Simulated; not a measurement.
# TiHO (quartet): PBE, BLYP, r2SCAN, PBE0, B3LYP over vertical spin and charge gaps and displaced geometries, def2-SVP, part 2 of 3

Gaussian basis; def2-SVP, all electrons in the functionals. The steps go on from the part before.

## 14. r2SCAN, charge 1, triplet

Input file in.yaml:

```yaml
crystal:
  periodic: [false, false, false]
  atoms:
    - {symbol: Ti, position_ang: [0.000000, 0.000000, -0.050233]}
    - {symbol: O, position_ang: [0.000000, 0.000000, -1.751733]}
    - {symbol: H, position_ang: [0.000000, 0.000000, 1.801967]}
basis:
  gaussian: {orbitals: def2-SVP}
total_charge: 1
magnetization: {spin_polarized: true, initial_magnetization: 2}
hamiltonian: {xc: {name: r2SCAN}}
```

Run with:

```sh
$ dft run in.yaml --threads 1 --pin off --events-out ev --progress --plain --max-ram 2393MiB
```

Output (excerpt; [...] marks lines left out):

```text
Functional definition: r2SCAN
  name "r2SCAN"
  cite "Furness, Kaplan, Ning, Perdew & Sun, J. Phys. Chem. Lett. 11, 8208 (2020) doi:10.1021/acs.jpclett.0c02405"
  cite "Furness, Kaplan, Ning, Perdew & Sun, J. Phys. Chem. Lett. 11, 9248 (2020) doi:10.1021/acs.jpclett.0c03077"
  parent r2scan
[...]
581 factors; their error is unknown
[...]
mean field -25161.77601537 eV, -924.6782133004 hartree, gradient 9.1e-6 eV, S^2 2.017197; 2 other end points of the search recorded, 0 dependent functions left out
reference -25161.77607347 eV, -924.6782154357 hartree; 16, 14 occupied and 34, 36 virtual orbitals, 581 factors
Total energy: -25161.77607347 eV, -924.6782154357 hartree
```

Run time: 12 s. Hardware: 1 thread of Arm Neoverse V1, shared host.

From the report: ⟨S²⟩ of the determinant 2.017 (pure triplet: 2.00).

From charge 0, quartet: +6.882 eV.

## 15. r2SCAN, charge 1, quintet

in.yaml, as its differences from that of step 14:

```diff
@@ -9,3 +9,4 @@
 total_charge: 1
-magnetization: {spin_polarized: true, initial_magnetization: 2}
+magnetization: {spin_polarized: true, initial_magnetization: 4}
 hamiltonian: {xc: {name: r2SCAN}}
+output: {forces: true}
```

Same command.

Output:

```text
Functional definition: r2SCAN
  name "r2SCAN"
  cite "Furness, Kaplan, Ning, Perdew & Sun, J. Phys. Chem. Lett. 11, 8208 (2020) doi:10.1021/acs.jpclett.0c02405"
  cite "Furness, Kaplan, Ning, Perdew & Sun, J. Phys. Chem. Lett. 11, 9248 (2020) doi:10.1021/acs.jpclett.0c03077"
  parent r2scan
  parameter k0 = 0.174
  parameter k1 = 0.065
  parameter a1 = 4.9479
  exchange = r2scan_x(k0 = k0, k1 = k1, a1 = a1)
  correlation = r2scan_c
581 factors; their error is unknown
mean field evaluation 1: about -25143.0490 eV, gradient 5.4e1 eV
mean field evaluation 2: about -24977.8550 eV, gradient 1.3e2 eV
mean field evaluation 4: about -25151.8009 eV, gradient 3.7e1 eV
mean field evaluation 8: about -25158.2954 eV, gradient 3.4e0 eV
mean field evaluation 16: about -25158.3737 eV, gradient 6.0e-3 eV
mean field evaluation 32: about -25158.3863 eV, gradient 1.0e0 eV
mean field evaluation 64: about -25157.1405 eV, gradient 1.4e1 eV
mean field evaluation 96: about -25158.0508 eV, gradient 1.6e-1 eV
mean field evaluation 128: about -25158.3737 eV, gradient 2.2e-2 eV
mean field evaluation 160: about -25158.3888 eV, gradient 1.6e-1 eV
mean field evaluation 192: about -25158.3240 eV, gradient 8.9e-3 eV
mean field evaluation 224: about -25158.3990 eV, gradient 1.6e-1 eV
mean field evaluation 256: about -25158.3733 eV, gradient 7.7e-1 eV
mean field evaluation 288: about -25158.3819 eV, gradient 7.3e-1 eV
mean field evaluation 320: about -25158.3735 eV, gradient 1.7e-1 eV
mean field evaluation 352: about -25157.9224 eV, gradient 5.7e0 eV
mean field evaluation 384: about -25158.3844 eV, gradient 1.6e0 eV
mean field -25158.40228960 eV, -924.5542311652 hartree, gradient 9.6e-6 eV, S^2 6.004187; 28 other end points of the search recorded, 0 dependent functions left out
the calculation of the forces begins
reference -25158.40233443 eV, -924.5542328127 hartree; 17, 13 occupied and 33, 37 virtual orbitals, 581 factors
WARN: the results are in doubt because the forces break the atoms' symmetry
Total energy: -25158.40233443 eV, -924.5542328127 hartree
Atom 0 at     0.000000     0.000000    -0.050233 Å, force    -0.043155     0.000000     3.332526 eV/Å
Atom 1 at     0.000000     0.000000    -1.751733 Å, force     0.022492    -0.000000    -4.771163 eV/Å
Atom 2 at     0.000000     0.000000     1.801967 Å, force     0.020663    -0.000000     1.438637 eV/Å
Dipole moment:     0.118253     0.000000     0.912133 e Å
In doubt: the forces break the atoms' symmetry
```

Wall time 3.1 min (1 thread of Arm Neoverse V1, shared host).

From the report: ⟨S²⟩ of the determinant 6.004 (pure quintet: 6.00). The program marks this result as in doubt; its last lines say why.

From charge 0, quartet: +10.255 eV.

## 16. r2SCAN, displaced geometry v1

Input file in.yaml:

```yaml
crystal:
  periodic: [false, false, false]
  atoms:
    - {symbol: Ti, position_ang: [-0.015433, -0.009008, -0.028594]}
    - {symbol: O, position_ang: [-0.016266, -0.025151, -1.741247]}
    - {symbol: H, position_ang: [0.031698, 0.034159, 1.769840]}
basis:
  gaussian: {orbitals: def2-SVP}
magnetization: {spin_polarized: true, initial_magnetization: 3}
hamiltonian: {xc: {name: r2SCAN}}
```

The command is unchanged.

Output (excerpt; [...] marks lines left out):

```text
Functional definition: r2SCAN
  name "r2SCAN"
  cite "Furness, Kaplan, Ning, Perdew & Sun, J. Phys. Chem. Lett. 11, 8208 (2020) doi:10.1021/acs.jpclett.0c02405"
  cite "Furness, Kaplan, Ning, Perdew & Sun, J. Phys. Chem. Lett. 11, 9248 (2020) doi:10.1021/acs.jpclett.0c03077"
  parent r2scan
[...]
581 factors; their error is unknown
[...]
mean field -25168.63235502 eV, -924.9301791351 hartree, gradient 1.9e-6 eV, S^2 3.757925; 24 other end points of the search recorded, 0 dependent functions left out
reference -25168.63238374 eV, -924.9301801906 hartree; 17, 14 occupied and 33, 36 virtual orbitals, 581 factors
Total energy: -25168.63238374 eV, -924.9301801906 hartree
```

Wall time 2 min (1 thread of Arm Neoverse V1, shared host).

From the report: ⟨S²⟩ of the determinant 3.758 (pure quartet: 3.75).

From charge 0, quartet: +0.025 eV.

## 17. r2SCAN, displaced geometry v2

Input file in.yaml:

```yaml
crystal:
  periodic: [false, false, false]
  atoms:
    - {symbol: Ti, position_ang: [0.084376, 0.005225, -0.055236]}
    - {symbol: O, position_ang: [-0.080498, 0.013599, -1.745142]}
    - {symbol: H, position_ang: [-0.003878, -0.018825, 1.800378]}
basis:
  gaussian: {orbitals: def2-SVP}
magnetization: {spin_polarized: true, initial_magnetization: 3}
hamiltonian: {xc: {name: r2SCAN}}
```

Launched as before.

Output (excerpt; [...] marks lines left out):

```text
Functional definition: r2SCAN
  name "r2SCAN"
  cite "Furness, Kaplan, Ning, Perdew & Sun, J. Phys. Chem. Lett. 11, 8208 (2020) doi:10.1021/acs.jpclett.0c02405"
  cite "Furness, Kaplan, Ning, Perdew & Sun, J. Phys. Chem. Lett. 11, 9248 (2020) doi:10.1021/acs.jpclett.0c03077"
  parent r2scan
[...]
581 factors; their error is unknown
[...]
mean field -25168.66229452 eV, -924.9312793917 hartree, gradient 4.0e-6 eV, S^2 3.758896; 16 other end points of the search recorded, 0 dependent functions left out
reference -25168.66232430 eV, -924.9312804858 hartree; 17, 14 occupied and 33, 36 virtual orbitals, 581 factors
Total energy: -25168.66232430 eV, -924.9312804858 hartree
```

Run time: 97 s. Hardware: 1 thread of Arm Neoverse V1, shared host.

From the report: ⟨S²⟩ of the determinant 3.759 (pure quartet: 3.75).

From charge 0, quartet: -0.005 eV.

## 18. PBE0, charge 0, quartet

Input file in.yaml:

```yaml
crystal:
  periodic: [false, false, false]
  atoms:
    - {symbol: Ti, position_ang: [0.000000, 0.000000, -0.050233]}
    - {symbol: O, position_ang: [0.000000, 0.000000, -1.751733]}
    - {symbol: H, position_ang: [0.000000, 0.000000, 1.801967]}
basis:
  gaussian: {orbitals: def2-SVP}
magnetization: {spin_polarized: true, initial_magnetization: 3}
hamiltonian: {xc: {name: PBE0}}
output: {orbitals: {seedname: orbitals}}
```

Same command.

Output (excerpt; [...] marks lines left out):

```text
Functional definition: PBE0
  name "PBE0"
  cite "Adamo & Barone, J. Chem. Phys. 110, 6158 (1999) doi:10.1063/1.478522"
  cite "Perdew, Burke & Ernzerhof, Phys. Rev. Lett. 77, 3865 (1996) doi:10.1103/PhysRevLett.77.3865"
  parent pbe
[...]
531 factors; integrals over basis functions are off by at most 1.6e-3 eV
[...]
mean field -25162.43479556 eV, -924.7024230260 hartree, gradient 1.1e-5 eV, S^2 3.757664; 3 other end points of the search recorded, 0 dependent functions left out
reference -25162.43484403 eV, -924.7024248073 hartree; 17, 14 occupied and 33, 36 virtual orbitals, 531 factors
Total energy: -25162.43484403 eV, -924.7024248073 hartree
```

Wall time 3.8 s (1 thread of Arm Neoverse V1, shared host).

From the report: ⟨S²⟩ of the determinant 3.758 (pure quartet: 3.75).

## 19. PBE0, charge 0, doublet

in.yaml, as its differences from that of step 18:

```diff
@@ -8,4 +8,4 @@
   gaussian: {orbitals: def2-SVP}
-magnetization: {spin_polarized: true, initial_magnetization: 3}
+magnetization: {spin_polarized: true, initial_magnetization: 1}
 hamiltonian: {xc: {name: PBE0}}
-output: {orbitals: {seedname: orbitals}}
+output: {forces: true, orbitals: {seedname: orbitals}}
```

Launched as before.

Output:

```text
Functional definition: PBE0
  name "PBE0"
  cite "Adamo & Barone, J. Chem. Phys. 110, 6158 (1999) doi:10.1063/1.478522"
  cite "Perdew, Burke & Ernzerhof, Phys. Rev. Lett. 77, 3865 (1996) doi:10.1103/PhysRevLett.77.3865"
  parent pbe
  parameter a = 0.25
  parameter kappa = 0.804
  parameter beta = 0.06672455060314922
  exchange = (1 - a)*pbe_x(kappa = kappa, mu = beta*pi^2/3) + a*exact_x
  correlation = pbe_c(beta = beta)
531 factors; integrals over basis functions are off by at most 1.6e-3 eV
mean field evaluation 1: about -25150.7188 eV, gradient 5.2e1 eV
mean field evaluation 2: about -24739.5657 eV, gradient 2.6e2 eV
mean field evaluation 4: about -25150.6624 eV, gradient 6.2e1 eV
mean field evaluation 8: about -25164.6523 eV, gradient 6.2e-1 eV
mean field evaluation 16: about -25163.7618 eV, gradient 6.1e0 eV
mean field -25164.69452396 eV, -924.7854665129 hartree, gradient 2.0e-5 eV, S^2 0.773927; 2 other end points of the search recorded, 0 dependent functions left out
the calculation of the forces begins
reference -25164.69457257 eV, -924.7854682994 hartree; 16, 15 occupied and 34, 35 virtual orbitals, 531 factors
Total energy: -25164.69457257 eV, -924.7854682994 hartree
Atom 0 at     0.000000     0.000000    -0.050233 Å, force     0.000000    -0.000000    -4.472505 eV/Å
Atom 1 at     0.000000     0.000000    -1.751733 Å, force    -0.000000     0.000000     3.993801 eV/Å
Atom 2 at     0.000000     0.000000     1.801967 Å, force    -0.000000     0.000000     0.478704 eV/Å
Dipole moment:     0.000000     0.000000     0.122130 e Å
```

Run time: 3.4 s. Hardware: 1 thread of Arm Neoverse V1, shared host.

From the report: ⟨S²⟩ of the determinant 0.774 (pure doublet: 0.75).

From charge 0, quartet: -2.260 eV.

## 20. PBE0, charge 0, sextet

in.yaml, as its differences from that of step 19:

```diff
@@ -8,3 +8,3 @@
   gaussian: {orbitals: def2-SVP}
-magnetization: {spin_polarized: true, initial_magnetization: 1}
+magnetization: {spin_polarized: true, initial_magnetization: 5}
 hamiltonian: {xc: {name: PBE0}}
```

The command is unchanged.

Output (excerpt; [...] marks lines left out):

```text
Functional definition: PBE0
  name "PBE0"
  cite "Adamo & Barone, J. Chem. Phys. 110, 6158 (1999) doi:10.1063/1.478522"
  cite "Perdew, Burke & Ernzerhof, Phys. Rev. Lett. 77, 3865 (1996) doi:10.1103/PhysRevLett.77.3865"
  parent pbe
[...]
531 factors; integrals over basis functions are off by at most 1.6e-3 eV
[...]
mean field -25158.57136594 eV, -924.5604446060 hartree, gradient 2.6e-9 eV, S^2 8.753185; 8 other end points of the search recorded, 0 dependent functions left out
[...]
WARN: the results are in doubt because the forces break the atoms' symmetry
Total energy: -25158.57141208 eV, -924.5604463017 hartree
Atom 0 at     0.000000     0.000000    -0.050233 Å, force    -0.023231     0.000088     5.374106 eV/Å
Atom 1 at     0.000000     0.000000    -1.751733 Å, force     0.012108    -0.000046    -6.558867 eV/Å
Atom 2 at     0.000000     0.000000     1.801967 Å, force     0.011123    -0.000042     1.184760 eV/Å
Dipole moment:     0.000450    -0.000002     0.678895 e Å
In doubt: the forces break the atoms' symmetry
```

It took 23 s on 1 thread of Arm Neoverse V1, shared host.

From the report: ⟨S²⟩ of the determinant 8.753 (pure sextet: 8.75). The program marks this result as in doubt; its last lines say why.

From charge 0, quartet: +3.863 eV.

## 21. PBE0, charge 1, triplet

in.yaml, as its differences from that of step 20:

```diff
@@ -8,4 +8,5 @@
   gaussian: {orbitals: def2-SVP}
-magnetization: {spin_polarized: true, initial_magnetization: 5}
+total_charge: 1
+magnetization: {spin_polarized: true, initial_magnetization: 2}
 hamiltonian: {xc: {name: PBE0}}
-output: {forces: true, orbitals: {seedname: orbitals}}
+output: {orbitals: {seedname: orbitals}}
```

The command is unchanged.

Output (excerpt; [...] marks lines left out):

```text
Functional definition: PBE0
  name "PBE0"
  cite "Adamo & Barone, J. Chem. Phys. 110, 6158 (1999) doi:10.1063/1.478522"
  cite "Perdew, Burke & Ernzerhof, Phys. Rev. Lett. 77, 3865 (1996) doi:10.1103/PhysRevLett.77.3865"
  parent pbe
[...]
531 factors; integrals over basis functions are off by at most 1.6e-3 eV
[...]
mean field -25155.48630869 eV, -924.4470708435 hartree, gradient 2.4e-5 eV, S^2 2.017485; 4 other end points of the search recorded, 0 dependent functions left out
reference -25155.48639046 eV, -924.4470738485 hartree; 16, 14 occupied and 34, 36 virtual orbitals, 531 factors
Total energy: -25155.48639046 eV, -924.4470738485 hartree
```

Wall time 7 s (1 thread of Arm Neoverse V1, shared host).

From the report: ⟨S²⟩ of the determinant 2.017 (pure triplet: 2.00).

From charge 0, quartet: +6.948 eV.

## 22. PBE0, charge 1, quintet

in.yaml, as its differences from that of step 21:

```diff
@@ -9,4 +9,4 @@
 total_charge: 1
-magnetization: {spin_polarized: true, initial_magnetization: 2}
+magnetization: {spin_polarized: true, initial_magnetization: 4}
 hamiltonian: {xc: {name: PBE0}}
-output: {orbitals: {seedname: orbitals}}
+output: {forces: true, orbitals: {seedname: orbitals}}
```

Same command.

Output (excerpt; [...] marks lines left out):

```text
Functional definition: PBE0
  name "PBE0"
  cite "Adamo & Barone, J. Chem. Phys. 110, 6158 (1999) doi:10.1063/1.478522"
  cite "Perdew, Burke & Ernzerhof, Phys. Rev. Lett. 77, 3865 (1996) doi:10.1103/PhysRevLett.77.3865"
  parent pbe
[...]
531 factors; integrals over basis functions are off by at most 1.6e-3 eV
[...]
mean field -25152.48757827 eV, -924.3368695330 hartree, gradient 2.9e-8 eV, S^2 6.003479; 6 other end points of the search recorded, 0 dependent functions left out
[...]
WARN: the results are in doubt because the forces break the atoms' symmetry
Total energy: -25152.48765326 eV, -924.3368722887 hartree
Atom 0 at     0.000000     0.000000    -0.050233 Å, force     0.001578     0.005023     3.403429 eV/Å
Atom 1 at     0.000000     0.000000    -1.751733 Å, force    -0.000822    -0.002618    -5.000829 eV/Å
Atom 2 at     0.000000     0.000000     1.801967 Å, force    -0.000755    -0.002405     1.597400 eV/Å
Dipole moment:    -0.008799    -0.027999     1.025212 e Å
In doubt: the forces break the atoms' symmetry
```

Wall time 17 s (1 thread of Arm Neoverse V1, shared host).

From the report: ⟨S²⟩ of the determinant 6.003 (pure quintet: 6.00). The program marks this result as in doubt; its last lines say why.

From charge 0, quartet: +9.947 eV.

## 23. PBE0, displaced geometry v1

Input file in.yaml:

```yaml
crystal:
  periodic: [false, false, false]
  atoms:
    - {symbol: Ti, position_ang: [-0.015433, -0.009008, -0.028594]}
    - {symbol: O, position_ang: [-0.016266, -0.025151, -1.741247]}
    - {symbol: H, position_ang: [0.031698, 0.034159, 1.769840]}
basis:
  gaussian: {orbitals: def2-SVP}
magnetization: {spin_polarized: true, initial_magnetization: 3}
hamiltonian: {xc: {name: PBE0}}
output: {orbitals: {seedname: orbitals}}
```

Launched as before.

Output (excerpt; [...] marks lines left out):

```text
Functional definition: PBE0
  name "PBE0"
  cite "Adamo & Barone, J. Chem. Phys. 110, 6158 (1999) doi:10.1063/1.478522"
  cite "Perdew, Burke & Ernzerhof, Phys. Rev. Lett. 77, 3865 (1996) doi:10.1103/PhysRevLett.77.3865"
  parent pbe
[...]
529 factors; integrals over basis functions are off by at most 1.5e-3 eV
[...]
mean field -25162.42657106 eV, -924.7021207811 hartree, gradient 6.2e-7 eV, S^2 3.756387; 10 other end points of the search recorded, 0 dependent functions left out
reference -25162.42661919 eV, -924.7021225498 hartree; 17, 14 occupied and 33, 36 virtual orbitals, 529 factors
Total energy: -25162.42661919 eV, -924.7021225498 hartree
```

It took 34 s on 1 thread of Arm Neoverse V1, shared host.

From the report: ⟨S²⟩ of the determinant 3.756 (pure quartet: 3.75).

From charge 0, quartet: +0.008 eV.

## 24. PBE0, displaced geometry v2

Input file in.yaml:

```yaml
crystal:
  periodic: [false, false, false]
  atoms:
    - {symbol: Ti, position_ang: [0.084376, 0.005225, -0.055236]}
    - {symbol: O, position_ang: [-0.080498, 0.013599, -1.745142]}
    - {symbol: H, position_ang: [-0.003878, -0.018825, 1.800378]}
basis:
  gaussian: {orbitals: def2-SVP}
magnetization: {spin_polarized: true, initial_magnetization: 3}
hamiltonian: {xc: {name: PBE0}}
output: {orbitals: {seedname: orbitals}}
```

Same command.

Output (excerpt; [...] marks lines left out):

```text
Functional definition: PBE0
  name "PBE0"
  cite "Adamo & Barone, J. Chem. Phys. 110, 6158 (1999) doi:10.1063/1.478522"
  cite "Perdew, Burke & Ernzerhof, Phys. Rev. Lett. 77, 3865 (1996) doi:10.1103/PhysRevLett.77.3865"
  parent pbe
[...]
531 factors; integrals over basis functions are off by at most 1.4e-3 eV
[...]
mean field -25162.43653475 eV, -924.7024869401 hartree, gradient 3.9e-6 eV, S^2 3.757879; 5 other end points of the search recorded, 0 dependent functions left out
reference -25162.43658343 eV, -924.7024887289 hartree; 17, 14 occupied and 33, 36 virtual orbitals, 531 factors
Total energy: -25162.43658343 eV, -924.7024887289 hartree
```

It took 16 s on 1 thread of Arm Neoverse V1, shared host.

From the report: ⟨S²⟩ of the determinant 3.758 (pure quartet: 3.75).

From charge 0, quartet: -0.002 eV.

(Part 2 of 3 ends here.)
